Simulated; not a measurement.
# C5H8AlN: a spread of methods and bases

Aim: run C5H8AlN under a spread of inputs, and see what each costs and gives.

Method: the settings change from run to run; program: unnamed code, Gaussian basis.

## Step 1: The molecule

An earlier PBE0-D4 in a triple-zeta def2 set relaxation fixed the geometry.

SMILES `[AlH3-][n+]1ccccc1`, 15 atoms, charge 0, spin multiplicity 1.

Atoms are counted from 1 here; the program's logs count them from 0.

Bond lengths: Al1–N2 2.031 Å, Al1–H8 1.606 Å, Al1–H9 1.606 Å, Al1–H10 1.604 Å, N2–C3 1.334 Å, N2–C7 1.334 Å, C3–C4 1.381 Å, C3–H11 1.084 Å, C4–C5 1.385 Å, C4–H12 1.082 Å, C5–C6 1.385 Å, C5–H13 1.084 Å, C6–C7 1.381 Å, C6–H14 1.082 Å, C7–H15 1.084 Å. Angles: N2–Al1–H8 99.4°, N2–Al1–H9 99.4°, N2–Al1–H10 101.4°, H8–Al1–H9 118.6°, H8–Al1–H10 116.2°, H9–Al1–H10 116.2°, Al1–N2–C3 120.4°, Al1–N2–C7 120.3°, C3–N2–C7 119.3°, N2–C3–C4 122.1°, N2–C3–H11 115.7°, C4–C3–H11 122.2°, C3–C4–C5 118.7°, C3–C4–H12 119.8°, C5–C4–H12 121.5°, C4–C5–C6 119.0°, C4–C5–H13 120.5°, C6–C5–H13 120.5° and more.

## Step 2: wB97/def2-TZVPP

This run has high accuracy, the search for lower states set to off.

in.yaml reads:

```yaml
crystal:
  periodic: [false, false, false]
  atoms:
    - {symbol: Al, position_ang: [-0.718504, 0.398420, 2.455990]}
    - {symbol: N, position_ang: [-0.135525, 0.107813, 0.531843]}
    - {symbol: C, position_ang: [0.883502, -0.706418, 0.251786]}
    - {symbol: C, position_ang: [1.277756, -0.970368, -1.045326]}
    - {symbol: C, position_ang: [0.591856, -0.365071, -2.085785]}
    - {symbol: C, position_ang: [-0.463457, 0.483081, -1.791716]}
    - {symbol: C, position_ang: [-0.795426, 0.695027, -0.467955]}
    - {symbol: H, position_ang: [-1.308255, 1.886404, 2.330076]}
    - {symbol: H, position_ang: [0.693322, 0.190511, 3.191778]}
    - {symbol: H, position_ang: [-1.794977, -0.776526, 2.642457]}
    - {symbol: H, position_ang: [1.386594, -1.141876, 1.107738]}
    - {symbol: H, position_ang: [2.110361, -1.636665, -1.229454]}
    - {symbol: H, position_ang: [0.878856, -0.549476, -3.114428]}
    - {symbol: H, position_ang: [-1.023917, 0.979595, -2.573024]}
    - {symbol: H, position_ang: [-1.604185, 1.354748, -0.174583]}
basis:
  gaussian: {orbitals: def2-TZVPP}
hamiltonian: {xc: {name: wB97}}
accuracy: high
scf: {lower_state_search: off}
output: {forces: true}
```

Started as:

```console
$ dft run in.yaml --threads 4 --pin off --events-out ev --progress --plain --max-ram 11315MiB
```

The program printed, shortened:

```text
Functional definition: wB97
  name "wB97"
  cite "Chai & Head-Gordon, J. Chem. Phys. 128, 084106 (2008) doi:10.1063/1.2834918"
  cite "Becke, J. Chem. Phys. 107, 8554 (1997) doi:10.1063/1.475007"
[...]
  # The coefficients of nought are those of the uniform gas.
[...]
      + integral(e_c_pw_opposite_spin*poly(b97_u_opposite, 1, cos1, cos2, cos3, cos4))
[...]
6077 factors; integrals over basis functions are off by at most 2.6e-8 eV
1046 factors; integrals over basis functions are off by at most 1.9e-9 eV
[...]
mean field -13403.28100451 eV, -492.5614918455 hartree, gradient 6.7e-8 eV, S^2 0.000000; 0 other end points of the search recorded, 0 dependent functions left out
[...]
reference -13403.28100320 eV, -492.5614917973 hartree; 29, 29 occupied and 311, 311 virtual orbitals, 6077 factors
Total energy: -13403.28100320 eV, -492.5614917973 hartree
Atom 0 at    -0.718504     0.398420     2.455990 Å, force    -0.069554     0.012790     0.185331 eV/Å
Atom 1 at    -0.135525     0.107813     0.531843 Å, force     0.006008     0.025442     0.038157 eV/Å
Atom 2 at     0.883502    -0.706418     0.251786 Å, force     0.054924    -0.052522     0.015691 eV/Å
Atom 3 at     1.277756    -0.970368    -1.045326 Å, force     0.102924    -0.082693    -0.018764 eV/Å
Atom 4 at     0.591856    -0.365071    -2.085785 Å, force     0.014677    -0.006792    -0.047320 eV/Å
Atom 5 at    -0.463457     0.483081    -1.791716 Å, force    -0.071676     0.062687    -0.093275 eV/Å
Atom 6 at    -0.795426     0.695027    -0.467955 Å, force    -0.057007     0.041684    -0.032880 eV/Å
Atom 7 at    -1.308255     1.886404     2.330076 Å, force     0.029490    -0.074257     0.004941 eV/Å
Atom 8 at     0.693322     0.190511     3.191778 Å, force    -0.069798     0.010033    -0.037785 eV/Å
Atom 9 at    -1.794977    -0.776526     2.642457 Å, force     0.055908     0.065524    -0.000978 eV/Å
Atom 10 at     1.386594    -1.141876     1.107738 Å, force     0.034012    -0.027807     0.038355 eV/Å
Atom 11 at     2.110361    -1.636665    -1.229454 Å, force     0.020883    -0.016561    -0.004970 eV/Å
Atom 12 at     0.878856    -0.549476    -3.114428 Å, force     0.007502    -0.007456    -0.031918 eV/Å
Atom 13 at    -1.023917     0.979595    -2.573024 Å, force    -0.013758     0.012442    -0.019787 eV/Å
Atom 14 at    -1.604185     1.354748    -0.174583 Å, force    -0.044536     0.037486     0.005202 eV/Å
Dipole moment:     0.437838    -0.227019    -1.461889 e Å
Checks for a lower state left out: stability, starts, cluster_reference, orbital_swaps, neighbouring_geometries, increment
```

It took 48 s on 4 threads of Arm Neoverse V2, shared host; peak memory 3.3 GiB.

Largest force 0.198 eV/Å, dipole 7.41 D.

## Step 3: B3LYP/cc-pVTZ

Set apart from the defaults: finite nuclei, D4 dispersion, high accuracy.

Changes to in.yaml since step 2:

```diff
@@ -19,6 +19,5 @@
 basis:
-  gaussian: {orbitals: def2-TZVPP}
-hamiltonian: {xc: {name: wB97}}
+  gaussian: {orbitals: cc-pVTZ, nuclear_model: gaussian}
+hamiltonian: {xc: {name: B3LYP}, dispersion: d4}
 accuracy: high
-scf: {lower_state_search: off}
 output: {forces: true}
```

Same command.

The program printed, shortened:

```text
Functional definition: B3LYP
  name "B3LYP"
  cite "Stephens, Devlin, Chabalowski & Frisch, J. Phys. Chem. 98, 11623 (1994) doi:10.1021/j100096a001"
  cite "Becke, Phys. Rev. A 38, 3098 (1988) doi:10.1103/PhysRevA.38.3098"
  cite "Lee, Yang & Parr, Phys. Rev. B 37, 785 (1988) doi:10.1103/PhysRevB.37.785"
  cite "Vosko, Wilk & Nusair, Can. J. Phys. 58, 1200 (1980) doi:10.1139/p80-159"
[...]
5923 factors; integrals over basis functions are off by at most 1.9e-8 eV
[...]
mean field -13405.70847423 eV, -492.6506997122 hartree, gradient 9.4e-8 eV, S^2 0.000000; 0 other end points of the search recorded, 0 dependent functions left out
[...]
reference -13405.70852672 eV, -492.6507016412 hartree; 29, 29 occupied and 297, 297 virtual orbitals, 5923 factors
Total energy: -13406.36351268 eV, -492.6747719315 hartree
[...]
Atom 5 at    -0.463457     0.483081    -1.791716 Å, force    -0.106776     0.095180    -0.137259 eV/Å
Atom 6 at    -0.795426     0.695027    -0.467955 Å, force    -0.248126     0.200385    -0.053643 eV/Å
Atom 7 at    -1.308255     1.886404     2.330076 Å, force     0.017375    -0.047772     0.018256 eV/Å
Atom 8 at     0.693322     0.190511     3.191778 Å, force    -0.051798     0.010852    -0.011288 eV/Å
Atom 9 at    -1.794977    -0.776526     2.642457 Å, force     0.031666     0.037553     0.000524 eV/Å
Atom 10 at     1.386594    -1.141876     1.107738 Å, force    -0.035951     0.033970    -0.093079 eV/Å
Atom 11 at     2.110361    -1.636665    -1.229454 Å, force    -0.064357     0.051644     0.011872 eV/Å
Atom 12 at     0.878856    -0.549476    -3.114428 Å, force    -0.023271     0.013390     0.080433 eV/Å
Atom 13 at    -1.023917     0.979595    -2.573024 Å, force     0.044532    -0.039170     0.058572 eV/Å
Atom 14 at    -1.604185     1.354748    -0.174583 Å, force     0.074699    -0.058643    -0.045362 eV/Å
Dipole moment:     0.429741    -0.226113    -1.441646 e Å
```

Run time: 38 s. Hardware: 4 threads of Arm Neoverse V2, shared host; peak memory 3.7 GiB.

Largest force 0.323 eV/Å, dipole 7.31 D.

## Step 4: B2GP-PLYP/cc-pVTZ

This run has charge -1, multiplicity 2, coordinates scaled by 1.25, high accuracy.

in.yaml reads:

```yaml
crystal:
  periodic: [false, false, false]
  atoms:
    - {symbol: Al, position_ang: [-0.898130, 0.498025, 3.069988]}
    - {symbol: N, position_ang: [-0.169407, 0.134767, 0.664804]}
    - {symbol: C, position_ang: [1.104377, -0.883022, 0.314732]}
    - {symbol: C, position_ang: [1.597196, -1.212960, -1.306657]}
    - {symbol: C, position_ang: [0.739820, -0.456339, -2.607231]}
    - {symbol: C, position_ang: [-0.579321, 0.603851, -2.239645]}
    - {symbol: C, position_ang: [-0.994282, 0.868784, -0.584944]}
    - {symbol: H, position_ang: [-1.635318, 2.358005, 2.912596]}
    - {symbol: H, position_ang: [0.866652, 0.238138, 3.989722]}
    - {symbol: H, position_ang: [-2.243722, -0.970657, 3.303072]}
    - {symbol: H, position_ang: [1.733243, -1.427345, 1.384672]}
    - {symbol: H, position_ang: [2.637952, -2.045832, -1.536817]}
    - {symbol: H, position_ang: [1.098570, -0.686845, -3.893035]}
    - {symbol: H, position_ang: [-1.279897, 1.224494, -3.216280]}
    - {symbol: H, position_ang: [-2.005232, 1.693435, -0.218229]}
basis:
  gaussian: {orbitals: cc-pVTZ}
total_charge: -1
magnetization: {spin_polarized: true, initial_magnetization: 1}
hamiltonian: {xc: {name: B2GP-PLYP}}
accuracy: high
```

The command is unchanged.

The program printed, shortened:

```text
Functional definition: B2GP-PLYP
  name "B2GP-PLYP"
  cite "Karton, Tarnopolsky, Lamère, Schatz & Martin, J. Phys. Chem. A 112, 12868 (2008) doi:10.1021/jp801805p"
  cite "Becke, Phys. Rev. A 38, 3098 (1988) doi:10.1103/PhysRevA.38.3098"
  cite "Lee, Yang & Parr, Phys. Rev. B 37, 785 (1988) doi:10.1103/PhysRevB.37.785"
[...]
5981 factors; integrals over basis functions are off by at most 5.0e-8 eV
[...]
mean field -13364.45757062 eV, -491.1347569656 hartree, gradient 6.1e-8 eV, S^2 1.725938; 6 other end points of the search recorded, 0 dependent functions left out
11 core orbitals not correlated: weight in the atoms' cores, before any rotation towards them, 1.000 or more for the frozen orbitals, at most 0.000 for the correlated occupied ones
reference -13364.45760094 eV, -491.1347580798 hartree; 19, 18 occupied and 296, 297 virtual orbitals, 5981 factors
second order -35.49756371 eV of doubles, -0.00000000 eV of singles
Total energy: -13377.23672388 eV, -491.6043821858 hartree
```

Run time: 3.4 min. Hardware: 4 threads of Arm Neoverse V2, shared host; peak memory 4 GiB.

⟨S²⟩ 1.726. The spin excess of 0.98 shows a contaminated determinant.

## Step 5: B97M-V/def2-TZVPD

Options: multiplicity 3, a point charge of -1.00 e beside it.

in.yaml reads:

```yaml
crystal:
  periodic: [false, false, false]
  atoms:
    - {symbol: Al, position_ang: [-0.718504, 0.398420, 2.455990]}
    - {symbol: N, position_ang: [-0.135525, 0.107813, 0.531843]}
    - {symbol: C, position_ang: [0.883502, -0.706418, 0.251786]}
    - {symbol: C, position_ang: [1.277756, -0.970368, -1.045326]}
    - {symbol: C, position_ang: [0.591856, -0.365071, -2.085785]}
    - {symbol: C, position_ang: [-0.463457, 0.483081, -1.791716]}
    - {symbol: C, position_ang: [-0.795426, 0.695027, -0.467955]}
    - {symbol: H, position_ang: [-1.308255, 1.886404, 2.330076]}
    - {symbol: H, position_ang: [0.693322, 0.190511, 3.191778]}
    - {symbol: H, position_ang: [-1.794977, -0.776526, 2.642457]}
    - {symbol: H, position_ang: [1.386594, -1.141876, 1.107738]}
    - {symbol: H, position_ang: [2.110361, -1.636665, -1.229454]}
    - {symbol: H, position_ang: [0.878856, -0.549476, -3.114428]}
    - {symbol: H, position_ang: [-1.023917, 0.979595, -2.573024]}
    - {symbol: H, position_ang: [-1.604185, 1.354748, -0.174583]}
basis:
  gaussian: {orbitals: def2-TZVPD, point_charges: [{charge: -1.00, position_ang: [5.062, 0.512, -0.845]}]}
magnetization: {spin_polarized: true, initial_magnetization: 2}
hamiltonian: {xc: {name: B97M-V}}
```

Same command.

The program printed, shortened:

```text
Functional definition: B97M-V
  name "B97M-V"
  cite "Mardirossian & Head-Gordon, J. Chem. Phys. 142, 074111 (2015) doi:10.1063/1.4907719"
  cite "Becke, J. Chem. Phys. 107, 8554 (1997) doi:10.1063/1.475007"
  cite "Vydrov & Van Voorhis, J. Chem. Phys. 133, 244103 (2010) doi:10.1063/1.3521275"
  # Of w^i u^j: cxij and so on, Table III.
[...]
  gx(w, u) = cx00 + cx01*u + cx02*u^2 + (cx10 + cx11*u)*w
  gss(w, u) = css00 + css02*u^2 + css10*w + (css32*w^3 + css42*w^4)*u^2
  gos(w, u) = cos00 + cos01*u + cos03*u^3 + cos10*w + cos32*w^3*u^2
[...]
      + integral(e_c_pw_mod_opposite_spin*gos(b97_w_opposite, b97_u_opposite)) + vv10(b, c)
1721 factors; their error is unknown
[...]
mean field -13400.01863501 eV, -492.4416019776 hartree, gradient 1.1e-5 eV, S^2 2.024329; 10 other end points of the search recorded, 0 dependent functions left out
reference -13400.01873001 eV, -492.4416054688 hartree; 30, 28 occupied and 307, 309 virtual orbitals, 1721 factors
Total energy: -13400.01873001 eV, -492.4416054688 hartree
```

It took 4.9 min on 4 threads of Arm Neoverse V2, shared host; peak memory 2.3 GiB.

⟨S²⟩ 2.024.

(Continued in part 2 of 2.)
